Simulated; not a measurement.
# FGeH₆NSi₂: a spread of methods and bases

How do the results and run time of FGeH₆NSi₂ respond when the settings are drawn wide?

Computed with an electronic-structure code, Gaussian basis. Level: the settings change from run to run.

## 1. The relaxed structure

The structure was relaxed beforehand with PBE0-D4 in a triple-zeta def2 set.

SMILES `[F][Ge][N]([SiH3])[SiH3]`, 11 atoms, charge 0, spin multiplicity 1.

Atoms are counted from 1 here; the program's logs count them from 0.

Bond lengths: F1–Ge2 1.772 Å, Ge2–N3 1.842 Å, N3–Si4 1.740 Å, N3–Si5 1.755 Å, Si4–H6 1.490 Å, Si4–H7 1.486 Å, Si4–H8 1.486 Å, Si5–H9 1.482 Å, Si5–H10 1.490 Å, Si5–H11 1.482 Å. Angles: F1–Ge2–N3 94.4°, Ge2–N3–Si4 119.4°, Ge2–N3–Si5 120.9°, Si4–N3–Si5 119.7°, N3–Si4–H6 107.0°, N3–Si4–H7 111.4°, N3–Si4–H8 111.4°, H6–Si4–H7 109.2°, H6–Si4–H8 109.2°, H7–Si4–H8 108.6°, N3–Si5–H9 111.6°, N3–Si5–H10 106.0°, N3–Si5–H11 111.6°, H9–Si5–H10 108.6°, H9–Si5–H11 110.3°, H10–Si5–H11 108.6°.

## 2. rPW86-PBE/def2-TZVP

This run has rVV10 dispersion, high accuracy, the search for lower states set to light.

The input, in.yaml:

```yaml
crystal:
  periodic: [false, false, false]
  atoms:
    - {symbol: F, position_ang: [-2.481642, 1.415698, 0.497966]}
    - {symbol: Ge, position_ang: [-0.910191, 2.083592, 0.022495]}
    - {symbol: N, position_ang: [-0.069144, 0.445607, -0.025912]}
    - {symbol: Si, position_ang: [1.615943, 0.361943, -0.450823]}
    - {symbol: Si, position_ang: [-0.943749, -1.028160, 0.351633]}
    - {symbol: H, position_ang: [2.070541, 1.756412, -0.710798]}
    - {symbol: H, position_ang: [2.424337, -0.217655, 0.652707]}
    - {symbol: H, position_ang: [1.826422, -0.456481, -1.672727]}
    - {symbol: H, position_ang: [-1.448202, -1.020872, 1.745023]}
    - {symbol: H, position_ang: [0.039834, -2.138582, 0.207949]}
    - {symbol: H, position_ang: [-2.058847, -1.258602, -0.596712]}
basis:
  gaussian: {orbitals: def2-TZVP}
hamiltonian: {xc: {name: rPW86-PBE}, dispersion: rvv10}
accuracy: high
scf: {lower_state_search: light}
```

Command:

```
$ dft run in.yaml --threads 4 --pin off --events-out ev --progress --plain --max-ram 11315MiB
```

What it wrote:

```text
Functional definition: rPW86-PBE+rVV10
  name "rPW86-PBE+rVV10"
  cite "Murray, Lee & Langreth, J. Chem. Theory Comput. 5, 2754 (2009) doi:10.1021/ct900365q"
  cite "Perdew, Burke & Ernzerhof, Phys. Rev. Lett. 77, 3865 (1996) doi:10.1103/PhysRevLett.77.3865"
  cite "Vydrov & Van Voorhis, J. Chem. Phys. 133, 244103 (2010) doi:10.1063/1.3521275"
  cite "Sabatini, Gorni & de Gironcoli, Phys. Rev. B 87, 041108(R) (2013) doi:10.1103/PhysRevB.87.041108"
  parent "pbe"
  exchange = rpw86_x
  correlation = pbe_c + rvv10(6.3, 0.0093)
4005 factors; integrals over basis functions are off by at most 6.2e-9 eV
mean field evaluation 1: about -76605.4005 eV, gradient 9.3e1 eV
mean field evaluation 2: about -76507.3557 eV, gradient 2.0e2 eV
mean field evaluation 4: about -76618.9934 eV, gradient 2.9e1 eV
mean field evaluation 8: about -76620.6614 eV, gradient 6.6e-1 eV
mean field evaluation 16: about -76620.6660 eV, gradient 4.9e-4 eV
mean field -76620.66597590 eV, -2815.7575392617 hartree, gradient 2.4e-8 eV, S^2 0.000000; 0 other end points of the search recorded, 0 dependent functions left out
reference -76620.66599146 eV, -2815.7575398333 hartree; 41, 41 occupied and 179, 179 virtual orbitals, 4005 factors
Total energy: -76620.66599146 eV, -2815.7575398333 hartree
```

It took 42 s on 4 threads of Arm Neoverse V1, shared host; peak memory 1.4 GiB.

## 3. revPBE/6-31G*

Options: D3(BJ) dispersion, relativity set to scalar, high accuracy, the search for lower states set to off.

in.yaml, as its differences from that of step 2:

```diff
@@ -15,5 +15,6 @@
 basis:
-  gaussian: {orbitals: def2-TZVP}
-hamiltonian: {xc: {name: rPW86-PBE}, dispersion: rvv10}
+  gaussian: {orbitals: "6-31G*"}
+hamiltonian: {xc: {name: revPBE}, dispersion: d3bj, pseudopotentials: {relativity: scalar}}
 accuracy: high
-scf: {lower_state_search: light}
+scf: {lower_state_search: off}
+output: {forces: true}
```

The command is unchanged.

What it wrote:

```text
Functional definition: revPBE
  name "revPBE"
  cite "Zhang & Yang, Phys. Rev. Lett. 80, 890 (1998) doi:10.1103/PhysRevLett.80.890"
  cite "Perdew, Burke & Ernzerhof, Phys. Rev. Lett. 77, 3865 (1996) doi:10.1103/PhysRevLett.77.3865"
  parameter kappa = 1.245
  parameter beta = 0.06672455060314922
  exchange = pbe_x(kappa = kappa, mu = beta*pi^2/3)
  correlation = pbe_c(beta = beta)
these checks for a lower state are left out or cut short: stability, starts, cluster_reference, orbital_swaps, neighbouring_geometries, increment
2514 factors; integrals over basis functions are off by at most 5.7e-9 eV
mean field evaluation 1: about -77057.1005 eV, gradient 7.4e1 eV
mean field evaluation 2: about -76984.9574 eV, gradient 1.6e2 eV
mean field evaluation 4: about -77066.5648 eV, gradient 2.7e1 eV
mean field evaluation 8: about -77067.9290 eV, gradient 4.2e-1 eV
mean field evaluation 16: about -77067.9193 eV, gradient 8.9e-5 eV
mean field -77067.91925343 eV, -2832.1937940518 hartree, gradient 3.5e-8 eV, S^2 0.000000; 0 other end points of the search recorded, 0 dependent functions left out
the calculation of the forces begins
reference -77067.91925896 eV, -2832.1937942549 hartree; 41, 41 occupied and 74, 74 virtual orbitals, 2514 factors
Total energy: -77068.64786111 eV, -2832.2205698899 hartree
Relativity: scalar
Atom 0 at    -2.481642     1.415698     0.497966 Å, force    -0.661384    -0.235731     0.195743 eV/Å
Atom 1 at    -0.910191     2.083592     0.022495 Å, force     0.199660     1.006169    -0.155471 eV/Å
Atom 2 at    -0.069144     0.445607    -0.025912 Å, force     0.079588    -0.100029    -0.010922 eV/Å
Atom 3 at     1.615943     0.361943    -0.450823 Å, force     0.468948    -0.032607    -0.117210 eV/Å
Atom 4 at    -0.943749    -1.028160     0.351633 Å, force    -0.247839    -0.338693     0.098675 eV/Å
Atom 5 at     2.070541     1.756412    -0.710798 Å, force     0.089155     0.211779    -0.044821 eV/Å
Atom 6 at     2.424337    -0.217655     0.652707 Å, force     0.165092    -0.091534     0.176573 eV/Å
Atom 7 at     1.826422    -0.456481    -1.672727 Å, force     0.064731    -0.131442    -0.212925 eV/Å
Atom 8 at    -1.448202    -1.020872     1.745023 Å, force    -0.095384    -0.027887     0.234057 eV/Å
Atom 9 at     0.039834    -2.138582     0.207949 Å, force     0.132122    -0.192809    -0.014575 eV/Å
Atom 10 at    -2.058847    -1.258602    -0.596712 Å, force    -0.194688    -0.067217    -0.149123 eV/Å
Dipole moment:     0.247731     0.065942    -0.070948 e Å
Checks for a lower state left out: stability, starts, cluster_reference, orbital_swaps, neighbouring_geometries, increment
```

It took 4.9 s on 4 threads of Arm Neoverse V1, shared host.

Largest force 1.038 eV/Å, dipole 1.28 D.

## 4. B3LYP5/aug-cc-pVDZ

Options: atoms shaken by 0.15 Å, high accuracy.

The input, in.yaml:

```yaml
crystal:
  periodic: [false, false, false]
  atoms:
    - {symbol: F, position_ang: [-2.712443, 1.466714, 0.621956]}
    - {symbol: Ge, position_ang: [-0.820530, 1.864636, 0.031978]}
    - {symbol: N, position_ang: [0.079395, 0.424702, 0.078379]}
    - {symbol: Si, position_ang: [1.888546, 0.071084, -0.600266]}
    - {symbol: Si, position_ang: [-0.927638, -1.125884, 0.468627]}
    - {symbol: H, position_ang: [2.180169, 1.814177, -0.591804]}
    - {symbol: H, position_ang: [2.438795, -0.182860, 0.683100]}
    - {symbol: H, position_ang: [1.717674, -0.356690, -1.670702]}
    - {symbol: H, position_ang: [-1.450205, -0.764612, 1.673299]}
    - {symbol: H, position_ang: [0.081290, -1.976941, 0.481398]}
    - {symbol: H, position_ang: [-2.145342, -1.142419, -0.491969]}
basis:
  gaussian: {orbitals: aug-cc-pVDZ}
hamiltonian: {xc: {name: B3LYP5}}
accuracy: high
```

Launched as before.

What it wrote:

```text
Functional definition: B3LYP5
  name "B3LYP5"
  cite "Stephens, Devlin, Chabalowski & Frisch, J. Phys. Chem. 98, 11623 (1994) doi:10.1021/j100096a001"
  cite "Becke, Phys. Rev. A 38, 3098 (1988) doi:10.1103/PhysRevA.38.3098"
  cite "Lee, Yang & Parr, Phys. Rev. B 37, 785 (1988) doi:10.1103/PhysRevB.37.785"
  cite "Vosko, Wilk & Nusair, Can. J. Phys. 58, 1200 (1980) doi:10.1139/p80-159"
  parameter a0 = 0.2
  parameter ax = 0.72
  parameter ac = 0.81
  exchange = (1 - a0 - ax)*slater_x + ax*b88_x + a0*exact_x
  correlation = (1 - ac)*vwn5_c + ac*lyp_c
3895 factors; integrals over basis functions are off by at most 4.4e-9 eV
mean field evaluation 1: about -76555.0966 eV, gradient 8.2e1 eV
mean field evaluation 2: about -76475.1142 eV, gradient 1.8e2 eV
mean field evaluation 4: about -76568.7781 eV, gradient 1.1e1 eV
mean field evaluation 8: about -76569.0755 eV, gradient 8.7e-1 eV
mean field evaluation 16: about -76569.0777 eV, gradient 1.6e-4 eV
mean field -76569.07767108 eV, -2813.8617040272 hartree, gradient 1.5e-8 eV, S^2 0.000000; 0 other end points of the search recorded, 0 dependent functions left out
reference -76569.07772684 eV, -2813.8617060765 hartree; 41, 41 occupied and 149, 149 virtual orbitals, 3895 factors
Total energy: -76569.07772684 eV, -2813.8617060765 hartree
```

Run time: 15 s. Hardware: 4 threads of Arm Neoverse V1, shared host; peak memory 1.3 GiB.

## 5. r2SCAN0/ANO-RCC-VTZP

Options: D3(BJ) with three-body dispersion.

The input, in.yaml:

```yaml
crystal:
  periodic: [false, false, false]
  atoms:
    - {symbol: F, position_ang: [-2.481642, 1.415698, 0.497966]}
    - {symbol: Ge, position_ang: [-0.910191, 2.083592, 0.022495]}
    - {symbol: N, position_ang: [-0.069144, 0.445607, -0.025912]}
    - {symbol: Si, position_ang: [1.615943, 0.361943, -0.450823]}
    - {symbol: Si, position_ang: [-0.943749, -1.028160, 0.351633]}
    - {symbol: H, position_ang: [2.070541, 1.756412, -0.710798]}
    - {symbol: H, position_ang: [2.424337, -0.217655, 0.652707]}
    - {symbol: H, position_ang: [1.826422, -0.456481, -1.672727]}
    - {symbol: H, position_ang: [-1.448202, -1.020872, 1.745023]}
    - {symbol: H, position_ang: [0.039834, -2.138582, 0.207949]}
    - {symbol: H, position_ang: [-2.058847, -1.258602, -0.596712]}
basis:
  gaussian: {orbitals: ANO-RCC-VTZP}
hamiltonian: {xc: {name: r2SCAN0}, dispersion: d3bjatm}
```

Same command.

What it wrote:

```text
Functional definition: r2SCAN0
  name "r2SCAN0"
  cite "Bursch, Neugebauer, Ehlert & Grimme, J. Chem. Phys. 156, 134105 (2022) doi:10.1063/5.0086040"
  cite "Furness, Kaplan, Ning, Perdew & Sun, J. Phys. Chem. Lett. 11, 8208 (2020) doi:10.1021/acs.jpclett.0c02405"
  cite "Furness, Kaplan, Ning, Perdew & Sun, J. Phys. Chem. Lett. 11, 9248 (2020) doi:10.1021/acs.jpclett.0c03077"
  parent r2scan
  parameter a = 0.25
  parameter k0 = 0.174
  parameter k1 = 0.065
  parameter a1 = 4.9479
  exchange = (1 - a)*r2scan_x(k0 = k0, k1 = k1, a1 = a1) + a*exact_x
  correlation = r2scan_c
2046 factors; their error is unknown
mean field evaluation 1: about -77198.7637 eV, gradient 6.8e1 eV
mean field evaluation 2: about -77168.2695 eV, gradient 1.3e2 eV
mean field evaluation 4: about -77206.8874 eV, gradient 1.3e1 eV
mean field evaluation 8: about -77207.1185 eV, gradient 2.0e-1 eV
mean field evaluation 16: about -77207.5084 eV, gradient 1.3e-4 eV
mean field -77207.50839263 eV, -2837.3236003004 hartree, gradient 2.1e-5 eV, S^2 0.000000; 0 other end points of the search recorded, 0 dependent functions left out
reference -77207.50840770 eV, -2837.3236008540 hartree; 41, 41 occupied and 214, 214 virtual orbitals, 2046 factors
Total energy: -77207.61639615 eV, -2837.3275693566 hartree
Relativity: scalar
```

Run time: 15 s. Hardware: 4 threads of Arm Neoverse V1, shared host; peak memory 0.9 GiB.

## 6. wPBEh/6-31G*

in.yaml, as its differences from that of step 5:

```diff
@@ -15,3 +15,4 @@
 basis:
-  gaussian: {orbitals: ANO-RCC-VTZP}
-hamiltonian: {xc: {name: r2SCAN0}, dispersion: d3bjatm}
+  gaussian: {orbitals: "6-31G*"}
+hamiltonian: {xc: {name: wPBEh}}
+output: {forces: true}
```

Same command.

What it wrote:

```text
Functional definition: wPBEh
  name "wPBEh"
  cite "Heyd, Scuseria & Ernzerhof, J. Chem. Phys. 118, 8207 (2003) doi:10.1063/1.1564060"
  cite "Krukau, Vydrov, Izmaylov & Scuseria, J. Chem. Phys. 125, 224106 (2006) doi:10.1063/1.2404663"
  cite "Heyd & Scuseria, J. Chem. Phys. 120, 7274 (2004) doi:10.1063/1.1668634"
  cite "Ernzerhof & Perdew, J. Chem. Phys. 109, 3313 (1998) doi:10.1063/1.476928"
  cite "Perdew, Burke & Ernzerhof, Phys. Rev. Lett. 77, 3865 (1996) doi:10.1103/PhysRevLett.77.3865"
  parent pbe
  parameter a = 0.25
  parameter omega = 0.11/bohr
  exchange = wpbe_x - a*pbe_x_sr(omega) + a*exact_x_sr(omega)
  correlation = pbe_c
1092 factors; integrals over basis functions are off by at most 1.1e-3 eV
140 factors; integrals over basis functions are off by at most 3.5e-7 eV
mean field evaluation 1: about -76546.1316 eV, gradient 6.5e1 eV
mean field evaluation 2: about -76506.1423 eV, gradient 1.3e2 eV
mean field evaluation 4: about -76553.9429 eV, gradient 1.5e1 eV
mean field evaluation 8: about -76554.5042 eV, gradient 8.5e-1 eV
mean field evaluation 16: about -76554.5061 eV, gradient 6.5e-5 eV
mean field -76554.50605016 eV, -2813.3262068354 hartree, gradient 1.6e-5 eV, S^2 0.000000; 0 other end points of the search recorded, 0 dependent functions left out
the calculation of the forces begins
reference -76554.50609472 eV, -2813.3262084729 hartree; 41, 41 occupied and 74, 74 virtual orbitals, 1092 factors
Total energy: -76554.50609472 eV, -2813.3262084729 hartree
Atom 0 at    -2.481642     1.415698     0.497966 Å, force     0.010588    -0.025507     0.000140 eV/Å
Atom 1 at    -0.910191     2.083592     0.022495 Å, force    -0.116285     0.193460     0.010199 eV/Å
Atom 2 at    -0.069144     0.445607    -0.025912 Å, force     0.000692     0.057829    -0.006406 eV/Å
Atom 3 at     1.615943     0.361943    -0.450823 Å, force     0.214282     0.009117    -0.055954 eV/Å
Atom 4 at    -0.943749    -1.028160     0.351633 Å, force    -0.175712    -0.103017     0.055838 eV/Å
Atom 5 at     2.070541     1.756412    -0.710798 Å, force     0.030559     0.036661    -0.011802 eV/Å
Atom 6 at     2.424337    -0.217655     0.652707 Å, force     0.062104    -0.016646     0.033124 eV/Å
Atom 7 at     1.826422    -0.456481    -1.672727 Å, force     0.039208    -0.025573    -0.055011 eV/Å
Atom 8 at    -1.448202    -1.020872     1.745023 Å, force    -0.031234    -0.032451     0.054553 eV/Å
Atom 9 at     0.039834    -2.138582     0.207949 Å, force     0.017357    -0.052955     0.001166 eV/Å
Atom 10 at    -2.058847    -1.258602    -0.596712 Å, force    -0.051560    -0.040918    -0.025846 eV/Å
Dipole moment:     0.278790     0.071462    -0.079555 e Å
```

It took 2.9 s on 4 threads of Arm Neoverse V1, shared host.

Largest force 0.226 eV/Å, dipole 1.43 D.

(Continued in part 2 of 2.)
